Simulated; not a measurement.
# BaTe: energies, forces and stress near the listed structure

Aim: see how energy, forces, stress and gap of BaTe answer to random distortions, further strains and shifts, swapped elements, distortions that keep the symmetry. Nothing is relaxed unless a step says so.

Method: DFT PBE, scalar-relativistic, plane waves, PAW.

1 further run of the same task is left out (set aside as unsound or not needed).

## 1. Starting point

The structure is cubic, space group Fm-3m (No. 225). Conventional cell: a = 6.820 Å, b = 6.820 Å, c = 6.820 Å, α = 90.00°, β = 90.00°, γ = 90.00°. Around Ba (site symmetry m-3m) lie 6 Te at 3.41 Å. Around Te (site symmetry m-3m) lie 6 Ba at 3.41 Å.

Coordinates:

```xyz
2
Lattice="0.0000 3.4100 3.4100 3.4100 0.0000 3.4100 3.4100 3.4100 0.0000" Properties=species:S:1:pos:R:3 pbc="T T T"
Ba    3.4100    3.4100    0.0000
Te    3.4100    3.4100    3.4100
```

The structure comes from the Crystallography Open Database.

## 2. A distortion of lower symmetry

The change: strain xx, yy, zz, yz, xz, xy = +1.0, +1.0, -2.0, -1.8, +1.8, -4.0 %; atoms moved by 0.15 Å root mean square, at most 0.15 Å.

The input, input.yaml:

```yaml
crystal:
  lattice:
    - [-0.0745767, 3.3811173, 3.280079]
    - [3.5047639, -0.1982233, 3.4037256]
    - [3.3065406, 3.3065406, 0.0]
  atoms:
    - { symbol: Ba, position: [0.0, 0.0, 0.0311044039] }
    - { symbol: Te, position: [0.5, 0.5, 0.4688955961] }
basis:
  ecutwfc: 420
kpoints:
  mp_grid: { grid: [8, 8, 8] }
hamiltonian:
  xc: pbe
scf:
  occupations: { method: gaussian, width: 0.02 }
output:
  forces: true
  stress: true
  eigenvalues: true
```

The run is started by

```console
> dft run input.yaml --threads 1 --pin off --max-ram 1331MiB --backend cpu --events-out ev --progress --plain --runs-dir out
```

The log of the run, cut to the lines that bear on the results:

```text
Warning: RAYON_NUM_THREADS=1 ignored (pool sized by the plan → 1); use --threads N
[...]
Pseudopotentials: kind: paw
Pseudopotential: Ba, paw, valence charge 10, recommended cutoff 420 eV (normal), Ba.paw
Pseudopotential: Te, paw, valence charge 16, recommended cutoff 420 eV (normal), Te.paw
Functional definition: PBE
[...]
Crystal: 2 atoms, lattice volume = 79.054 Å³
Basis set: ecut = 420 eV, 1545 PW (Γ), exchange–correlation on 64×72×64 points (8 copies of the dense FFT grid, shifted against one another)
Bands: 17, of which v1, the nominal top of the filled ones, is band 13 counted from 1 (12 counted from 0)
Symmetry: 2 space group operations
Space group: C2 (ITA 5), of the structure as read, at distance tolerance 4.3e-5 Å
k-points: 150 of 512 (time reversal used)
[...]
SCF iter   1: F=—  HF=-12932.905050 eV  |F-HF|=—  |Δ(HF+E_count)|=         —  Δρ=8.63e-4  dr2=1.29e-3  ethr=1.77e-3  ⟨swp⟩=10.6  Hψ=17563  notcnv=0
[...]
SCF iter   6: F=-12932.904259 eV  HF=-12932.904259 eV  |F-HF|=1.11e-10  |Δ(HF+E_count)|=   1.54e-8  Δρ=8.42e-7  dr2=5.95e-10  ethr=4.04e-11  ⟨swp⟩=2.5  Hψ=9826  notcnv=0
[...]
SCF converged after 6 iterations
Free energy (F): -12932.904259 eV
[...]
E sigma→0 (E₀):  -12932.904259 eV
Fermi energy:    8.074037 eV
[...]
--- Forces (eV/Å), atoms counted from 1 ---
  atom   1  Ba    -0.48243771    -0.48243771     0.00000000
  atom   2  Te     0.48245486     0.48245486    -0.00000000
[...]
--- Stress (GPa, compression-positive) ---
        4.076634       0.210622      -0.409010
        0.210622       4.076634       0.409010
       -0.409010       0.409010       5.254896
  P = ⅓ Tr σ = 4.4694 GPa (44.694 kbar)
--- Band table (eV; the first three rows and the last of 150) ---
  k-point 0: bands = ["-27.6899", "-27.6888", "-27.6809", "-27.6743", "-27.6728", "-19.4255", "-4.6320", "-4.6131", "-4.6070", "-2.3822", "7.0090", "7.2543", "7.2668", "9.7713", "10.2989", "10.6510", "10.8117"]
[...]
```

Wall time 52 s (1 thread of an x86-64 CPU, shared host); peak memory 0.53 GiB.

Sizes of the forces (eV/Å): Ba1 0.68, Te2 0.68.

## 3. Substitution of an element, cell strained: Ba → Be, first probe

The change: Be takes all sites of Ba, and lengths are scaled by 0.798 as a first guess of the size; strain xx, yy, zz, yz, xz, xy = -2.5, -2.5, -2.5, +0.0, +0.0, +0.0 %.

The input, input.yaml:

```yaml
crystal:
  lattice:
    - [0.0, 2.6515850878, 2.6515850878]
    - [2.6515850878, 0.0, 2.6515850878]
    - [2.6515850878, 2.6515850878, 0.0]
  atoms:
    - { symbol: Be, position: [0.0, 0.0, 0.0] }
    - { symbol: Te, position: [0.5, 0.5, 0.5] }
basis:
  ecutwfc: 420
kpoints:
  mp_grid: { grid: [6, 6, 6] }
hamiltonian:
  xc: pbe
scf:
  occupations: { method: gaussian, width: 0.1 }
output:
  forces: true
  stress: true
  eigenvalues: true
```

The run is started by

```console
> dft run input.yaml --threads 1 --pin off --max-ram 1331MiB --backend cpu --events-out ev --progress --plain --runs-dir out
```

The log of the run, cut to the lines that bear on the results:

```text
[...]
SCF converged after 6 iterations
Free energy (F): -7072.390965 eV
[...]
E sigma→0 (E₀):  -7072.389331 eV
Entropy (-TS):   -0.003268 eV (-1.634 meV/atom)
Fermi energy:    10.540540 eV
[...]
--- Forces (eV/Å), atoms counted from 1 ---
  atom   1  Be    -0.00000000     0.00000000    -0.00000000
  atom   2  Te     0.00000000     0.00000000     0.00000000
[...]
--- Stress (GPa, compression-positive) ---
        2.194538       0.000000       0.000000
       -0.000000       2.194538       0.000000
        0.000000       0.000000       2.194538
  P = ⅓ Tr σ = 2.1945 GPa (21.945 kbar)
--- Band table (eV; the first three rows and the last of 16) ---
  k-point 0: bands = ["-26.3800", "-26.3800", "-26.3774", "-26.3774", "-26.3774", "-3.1606", "10.1771", "10.1771", "10.1771", "13.8160", "16.8207", "16.8207", "16.8207"]
[...]
```

Wall time 3.9 s (1 thread of an x86-64 CPU, shared host); peak memory 0.3 GiB.

## 4. One element swapped, cell strained: Ba → Be

input.yaml, as its differences from that of step 3:

```diff
@@ -11,3 +11,3 @@
 kpoints:
-  mp_grid: { grid: [6, 6, 6] }
+  mp_grid: { grid: [14, 14, 14] }
 hamiltonian:
@@ -20 +20,2 @@
   eigenvalues: true
+  populations: true
```

The run is started by

```console
> dft run input.yaml --threads 1 --pin off --max-ram 1331MiB --backend cpu --events-out ev --progress --plain --runs-dir out
```

The log of the run, cut to the lines that bear on the results:

```text
Warning: RAYON_NUM_THREADS=1 ignored (pool sized by the plan → 1); use --threads N
[...]
[... 1 set-up line as earlier in the session ...]
Pseudopotential: Be, paw, valence charge 2, recommended cutoff 420 eV (normal), Be.paw
[... 2 set-up lines as earlier in the session ...]
[...]
Crystal: 2 atoms, lattice volume = 37.286 Å³
Basis set: ecut = 420 eV, 725 PW (Γ), exchange–correlation on 54×54×54 points (8 copies of the dense FFT grid, shifted against one another)
Bands: 13, of which v1, the nominal top of the filled ones, is band 9 counted from 1 (8 counted from 0)
Symmetry: 48 space group operations
Space group: Fm-3m (ITA 225), of the structure as read, at distance tolerance 3.3e-5 Å
k-points: 104 of 2744
[...]
SCF iter   1: F=—  HF=-7072.409663 eV  |F-HF|=—  |Δ(HF+E_count)|=         —  Δρ=1.21e-3  dr2=6.76e-4  ethr=1.77e-3  ⟨swp⟩=6.6  Hψ=7951  notcnv=0
[...]
SCF converged after 7 iterations
Free energy (F): -7072.409555 eV
[...]
E sigma→0 (E₀):  -7072.408287 eV
Entropy (-TS):   -0.002537 eV (-1.268 meV/atom)
Fermi energy:    10.417764 eV
[...]
--- Forces (eV/Å), atoms counted from 1 ---
  atom   1  Be    -0.00000000    -0.00000000    -0.00000000
  atom   2  Te     0.00000000     0.00000000     0.00000000
[...]
--- Stress (GPa, compression-positive) ---
        2.317637       0.000000      -0.000000
       -0.000000       2.317637       0.000000
       -0.000000       0.000000       2.317637
  P = ⅓ Tr σ = 2.3176 GPa (23.176 kbar)
--- Band table (eV; the first three rows and the last of 104) ---
  k-point 0: bands = ["-26.3677", "-26.3677", "-26.3645", "-26.3645", "-26.3645", "-3.1577", "10.1780", "10.1780", "10.1780", "13.8121", "16.8156", "16.8156", "16.8156"]
[...]
--- Löwdin populations: 2 sites ---
  site symbol       q [e]
     0     Be      0.7481
     1     Te     16.8484
  spilling = 0.022418 (of n_electrons = 18.000000)
```

It took 12 s on 1 thread of an x86-64 CPU, shared host; peak memory 0.35 GiB.

By site:

| atom | Löwdin electrons |
| --- | --- |
| Be1 | 0.75 |
| Te2 | 16.85 |

The Löwdin counts miss 0.40 of the 18 electrons, which the atomic orbitals do not span, so they are no charges.

## 5. A distortion that keeps the symmetry

The change: strain xx, yy, zz, yz, xz, xy = +1.0, +1.0, +1.0, +0.0, +0.0, +0.0 %.

The input, input.yaml:

```yaml
crystal:
  lattice:
    - [0.0, 3.4456004, 3.4456004]
    - [3.4456004, 0.0, 3.4456004]
    - [3.4456004, 3.4456004, 0.0]
  atoms:
    - { symbol: Ba, position: [0.0, 0.0, 0.0] }
    - { symbol: Te, position: [0.5, 0.5, 0.5] }
basis:
  ecutwfc: 420
kpoints:
  mp_grid: { grid: [8, 8, 8] }
hamiltonian:
  xc: pbe
scf:
  occupations: { method: gaussian, width: 0.02 }
output:
  forces: true
  stress: true
  eigenvalues: true
```

The run is started by

```console
> dft run input.yaml --threads 1 --pin off --max-ram 1331MiB --backend cpu --events-out ev --progress --plain --runs-dir out
```

The log of the run, cut to the lines that bear on the results:

```text
Warning: RAYON_NUM_THREADS=1 ignored (pool sized by the plan → 1); use --threads N
[...]
[... 4 set-up lines as earlier in the session ...]
[...]
Crystal: 2 atoms, lattice volume = 81.813 Å³
Basis set: ecut = 420 eV, 1639 PW (Γ), exchange–correlation on 72×72×72 points (8 copies of the dense FFT grid, shifted against one another)
Bands: 17, of which v1, the nominal top of the filled ones, is band 13 counted from 1 (12 counted from 0)
[... 1 set-up line as earlier in the session ...]
Space group: Fm-3m (ITA 225), of the structure as read, at distance tolerance 4.3e-5 Å
k-points: 29 of 512
[...]
SCF iter   1: F=—  HF=-12933.092587 eV  |F-HF|=—  |Δ(HF+E_count)|=         —  Δρ=7.37e-4  dr2=1.16e-3  ethr=1.77e-3  ⟨swp⟩=9.8  Hψ=3306  notcnv=0
[...]
SCF iter   6: F=-12933.091710 eV  HF=-12933.091710 eV  |F-HF|=5.13e-10  |Δ(HF+E_count)|=   1.47e-8  Δρ=7.04e-7  dr2=4.10e-10  ethr=1.52e-10  ⟨swp⟩=2.6  Hψ=1948  notcnv=0
[...]
SCF converged after 6 iterations
Free energy (F): -12933.091710 eV
[...]
E sigma→0 (E₀):  -12933.091710 eV
Fermi energy:    7.637430 eV
[...]
--- Forces (eV/Å), atoms counted from 1 ---
  atom   1  Ba    -0.00000000     0.00000000    -0.00000000
  atom   2  Te     0.00000000    -0.00000000    -0.00000000
[...]
--- Stress (GPa, compression-positive) ---
        2.508322      -0.000000      -0.000000
        0.000000       2.508322       0.000000
        0.000000      -0.000000       2.508322
  P = ⅓ Tr σ = 2.5083 GPa (25.083 kbar)
--- Band table (eV; the first three rows and the last of 29) ---
  k-point 0: bands = ["-28.0372", "-28.0372", "-28.0267", "-28.0267", "-28.0267", "-19.8890", "-5.0578", "-5.0578", "-5.0578", "-2.7015", "6.8867", "6.8867", "6.8867", "9.8729", "9.8729", "9.8729", "10.0651"]
[...]
```

Wall time 8.6 s (1 thread of an x86-64 CPU, shared host); peak memory 0.39 GiB.

## 6. A random distortion, cell strained

Against the listed cell: strain xx, yy, zz, yz, xz, xy = -1.2, -2.6, -2.8, +0.5, -0.3, -0.6 %; atoms moved by 0.25 Å root mean square, at most 0.25 Å.

The input, input.yaml:

```yaml
crystal:
  lattice:
    - [-0.0316107, 3.3387651, 3.33157]
    - [3.3589523, -0.0042284, 3.3041877]
    - [3.3474606, 3.2998911, 0.0072633]
  atoms:
    - { symbol: Ba, position: [0.040329912, 0.0285557185, -0.0511803519] }
    - { symbol: Te, position: [0.459670088, 0.4714442815, 0.5511803519] }
basis:
  ecutwfc: 420
kpoints:
  mp_grid: { grid: [8, 8, 8] }
hamiltonian:
  xc: pbe
scf:
  occupations: { method: gaussian, width: 0.02 }
output:
  forces: true
  stress: true
  eigenvalues: true
```

The run is started by

```console
> dft run input.yaml --threads 1 --pin off --max-ram 1331MiB --backend cpu --events-out ev --progress --plain --runs-dir out
```

The log of the run, cut to the lines that bear on the results:

```text
Warning: RAYON_NUM_THREADS=1 ignored (pool sized by the plan → 1); use --threads N
[...]
[... 4 set-up lines as earlier in the session ...]
[...]
Crystal: 2 atoms, lattice volume = 74.167 Å³
Basis set: ecut = 420 eV, 1447 PW (Γ), exchange–correlation on 64×64×64 points (8 copies of the dense FFT grid, shifted against one another)
Bands: 17, of which v1, the nominal top of the filled ones, is band 13 counted from 1 (12 counted from 0)
Symmetry: 1 space group operations
Space group: P1 (ITA 1), of the structure as read, at distance tolerance 4.2e-5 Å
k-points: 260 of 512 (time reversal used)
[...]
SCF iter   1: F=—  HF=-12932.288906 eV  |F-HF|=—  |Δ(HF+E_count)|=         —  Δρ=1.10e-3  dr2=1.70e-3  ethr=1.77e-3  ⟨swp⟩=10.0  Hψ=30991  notcnv=0
[...]
SCF iter   6: F=-12932.287788 eV  HF=-12932.287788 eV  |F-HF|=3.86e-9  |Δ(HF+E_count)|=   6.88e-7  Δρ=7.06e-6  dr2=5.22e-8  ethr=3.85e-10  ⟨swp⟩=4.9  Hψ=24264  notcnv=0
[...]
SCF converged after 6 iterations
Free energy (F): -12932.287788 eV
[...]
E sigma→0 (E₀):  -12932.287788 eV
Fermi energy:    8.619432 eV
[...]
--- Forces (eV/Å), atoms counted from 1 ---
  atom   1  Ba     0.34659927     0.14982900    -2.82994496
  atom   2  Te    -0.34658888    -0.14982675     2.82972631
[...]
--- Stress (GPa, compression-positive) ---
        5.621919      -0.037945       1.442417
       -0.037945       6.159768       0.675283
        1.442417       0.675283      19.322112
  P = ⅓ Tr σ = 10.3679 GPa (103.679 kbar)
--- Band table (eV; the first three rows and the last of 260) ---
  k-point 0: bands = ["-27.0829", "-27.0675", "-27.0600", "-27.0594", "-27.0550", "-18.5052", "-4.0167", "-3.6913", "-3.6849", "-1.6592", "7.5119", "7.5805", "7.7778", "10.9738", "11.2974", "11.4478", "11.5693"]
[...]
```

It took 76 s on 1 thread of an x86-64 CPU, shared host; peak memory 0.63 GiB.

Sizes of the forces (eV/Å): Ba1 2.86, Te2 2.85.

## 7. A distortion that keeps the symmetry

Against the listed cell: strain xx, yy, zz, yz, xz, xy = -3.0, -3.0, -3.0, +0.0, +0.0, +0.0 %.

The input, input.yaml:

```yaml
crystal:
  lattice:
    - [0.0, 3.3078364, 3.3078364]
    - [3.3078364, 0.0, 3.3078364]
    - [3.3078364, 3.3078364, 0.0]
  atoms:
    - { symbol: Ba, position: [0.0, 0.0, 0.0] }
    - { symbol: Te, position: [0.5, 0.5, 0.5] }
basis:
  ecutwfc: 420
kpoints:
  mp_grid: { grid: [8, 8, 8] }
hamiltonian:
  xc: pbe
scf:
  occupations: { method: gaussian, width: 0.02 }
output:
  forces: true
  stress: true
  eigenvalues: true
  populations: true
```

The run is started by

```console
> dft run input.yaml --threads 1 --pin off --max-ram 1331MiB --backend cpu --events-out ev --progress --plain --runs-dir out
```

The log of the run, cut to the lines that bear on the results:

```text
Warning: RAYON_NUM_THREADS=1 ignored (pool sized by the plan → 1); use --threads N
[...]
[... 4 set-up lines as earlier in the session ...]
[...]
Crystal: 2 atoms, lattice volume = 72.387 Å³
Basis set: ecut = 420 eV, 1411 PW (Γ), exchange–correlation on 64×64×64 points (8 copies of the dense FFT grid, shifted against one another)
Bands: 17, of which v1, the nominal top of the filled ones, is band 13 counted from 1 (12 counted from 0)
[... 1 set-up line as earlier in the session ...]
Space group: Fm-3m (ITA 225), of the structure as read, at distance tolerance 4.2e-5 Å
k-points: 29 of 512
[...]
SCF iter   1: F=—  HF=-12932.781985 eV  |F-HF|=—  |Δ(HF+E_count)|=         —  Δρ=7.97e-4  dr2=1.05e-3  ethr=1.77e-3  ⟨swp⟩=10.1  Hψ=3300  notcnv=0
[...]
SCF converged after 6 iterations
Free energy (F): -12932.781089 eV
[...]
E sigma→0 (E₀):  -12932.781089 eV
Fermi energy:    8.902593 eV
[...]
--- Forces (eV/Å), atoms counted from 1 ---
  atom   1  Ba    -0.00000000     0.00000000    -0.00000000
  atom   2  Te     0.00000000    -0.00000000     0.00000000
[...]
--- Stress (GPa, compression-positive) ---
        8.656720       0.000000       0.000000
        0.000000       8.656720      -0.000000
        0.000000      -0.000000       8.656720
  P = ⅓ Tr σ = 8.6567 GPa (86.567 kbar)
--- Band table (eV; the first three rows and the last of 29) ---
  k-point 0: bands = ["-26.7266", "-26.7266", "-26.7117", "-26.7117", "-26.7117", "-18.1695", "-3.3719", "-3.3719", "-3.3719", "-1.5666", "8.3112", "8.3112", "8.3112", "11.1866", "11.1866", "11.1866", "12.0057"]
[...]
--- Löwdin populations: 2 sites ---
  site symbol       q [e]
     0     Ba      8.4327
     1     Te     17.2501
  spilling = 0.012202 (of n_electrons = 26.000000)
```

Run time: 7.6 s. Hardware: 1 thread of an x86-64 CPU, shared host; peak memory 0.36 GiB.

By site:

```csv
atom,Löwdin electrons
Ba1,8.43
Te2,17.25
```

The Löwdin counts miss 0.32 of the 26 electrons, which the atomic orbitals do not span, so they are no charges.

## 8. A distortion that keeps the symmetry

The change: strain xx, yy, zz, yz, xz, xy = +4.5, +4.5, +4.5, +0.0, +0.0, +0.0 %.

input.yaml, as its differences from that of step 7:

```diff
@@ -2,5 +2,5 @@
   lattice:
-    - [0.0, 3.3078364, 3.3078364]
-    - [3.3078364, 0.0, 3.3078364]
-    - [3.3078364, 3.3078364, 0.0]
+    - [0.0, 3.5647458, 3.5647458]
+    - [3.5647458, 0.0, 3.5647458]
+    - [3.5647458, 3.5647458, 0.0]
   atoms:
@@ -20,2 +20 @@
   eigenvalues: true
-  populations: true
```

The run is started by

```console
> dft run input.yaml --threads 1 --pin off --max-ram 1331MiB --backend cpu --events-out ev --progress --plain --runs-dir out
```

The log of the run, cut to the lines that bear on the results:

```text
Warning: RAYON_NUM_THREADS=1 ignored (pool sized by the plan → 1); use --threads N
[...]
[... 4 set-up lines as earlier in the session ...]
[...]
Crystal: 2 atoms, lattice volume = 90.597 Å³
Basis set: ecut = 420 eV, 1807 PW (Γ), exchange–correlation on 72×72×72 points (8 copies of the dense FFT grid, shifted against one another)
Bands: 17, of which v1, the nominal top of the filled ones, is band 13 counted from 1 (12 counted from 0)
[... 1 set-up line as earlier in the session ...]
Space group: Fm-3m (ITA 225), of the structure as read, at distance tolerance 4.5e-5 Å
k-points: 29 of 512
[...]
SCF iter   1: F=—  HF=-12933.132685 eV  |F-HF|=—  |Δ(HF+E_count)|=         —  Δρ=6.19e-4  dr2=9.08e-4  ethr=1.77e-3  ⟨swp⟩=9.9  Hψ=3294  notcnv=0
[...]
SCF iter   6: F=-12933.132243 eV  HF=-12933.132243 eV  |F-HF|=4.98e-10  |Δ(HF+E_count)|=   2.25e-8  Δρ=4.33e-7  dr2=1.05e-10  ethr=2.43e-11  ⟨swp⟩=2.1  Hψ=1680  notcnv=0
[...]
SCF converged after 6 iterations
Free energy (F): -12933.132243 eV
[...]
E sigma→0 (E₀):  -12933.132243 eV
Fermi energy:    6.691554 eV
[...]
--- Forces (eV/Å), atoms counted from 1 ---
  atom   1  Ba    -0.00000000     0.00000000    -0.00000000
  atom   2  Te     0.00000000    -0.00000000     0.00000000
[...]
--- Stress (GPa, compression-positive) ---
       -0.739999      -0.000000       0.000000
        0.000000      -0.739999      -0.000000
        0.000000      -0.000000      -0.739999
  P = ⅓ Tr σ = -0.7400 GPa (-7.400 kbar)
--- Band table (eV; the first three rows and the last of 29) ---
  k-point 0: bands = ["-29.0196", "-29.0196", "-29.0119", "-29.0119", "-29.0119", "-21.2273", "-6.3672", "-6.3672", "-6.3672", "-3.5388", "5.8394", "5.8394", "5.8394", "8.6038", "8.8673", "8.8673", "8.8673"]
[...]
```

Wall time 6.8 s (1 thread of an x86-64 CPU, shared host); peak memory 0.39 GiB.

## 9. All points side by side

```
step                                         case  energy (meV/atom)  pressure (GPa)  largest force (eV/Å)  gap on the mesh (eV)
   2               a distortion of lower symmetry               +0.0             4.5                  0.68                  1.61
   4  one element swapped, cell strained: Ba → Be                n/a             2.3                  0.00                  0.00
   5         a distortion that keeps the symmetry              -93.7             2.5                  0.00                  1.50
   6           a random distortion, cell strained             +308.2            10.4                  2.86                  1.60
   7         a distortion that keeps the symmetry              +61.6             8.7                  0.00                  1.18
   8         a distortion that keeps the symmetry             -114.0            -0.7                  0.00                  1.70
```

Energies are counted from step 2, with the smearing taken to zero. Other atoms or functionals have another zero of energy (n/a). A gap of 0.00 means none on the mesh at this level.

In words: Among the distorted cells of the listed formula and level the largest force, 2.86 eV/Å, comes in step 6, shared by 2 atoms. Among the distorted cells of the listed formula and level the gap runs from 1.18 eV to 1.70 eV. These runs have no spin-orbit coupling; with Te it would split and shift bands.

The gaps are Kohn-Sham values of a semilocal functional, not quasiparticle or optical gaps. Such gaps usually fall short of the measured ones; spin-orbit coupling, left out here, narrows gaps with Te, so the two errors partly cancel.
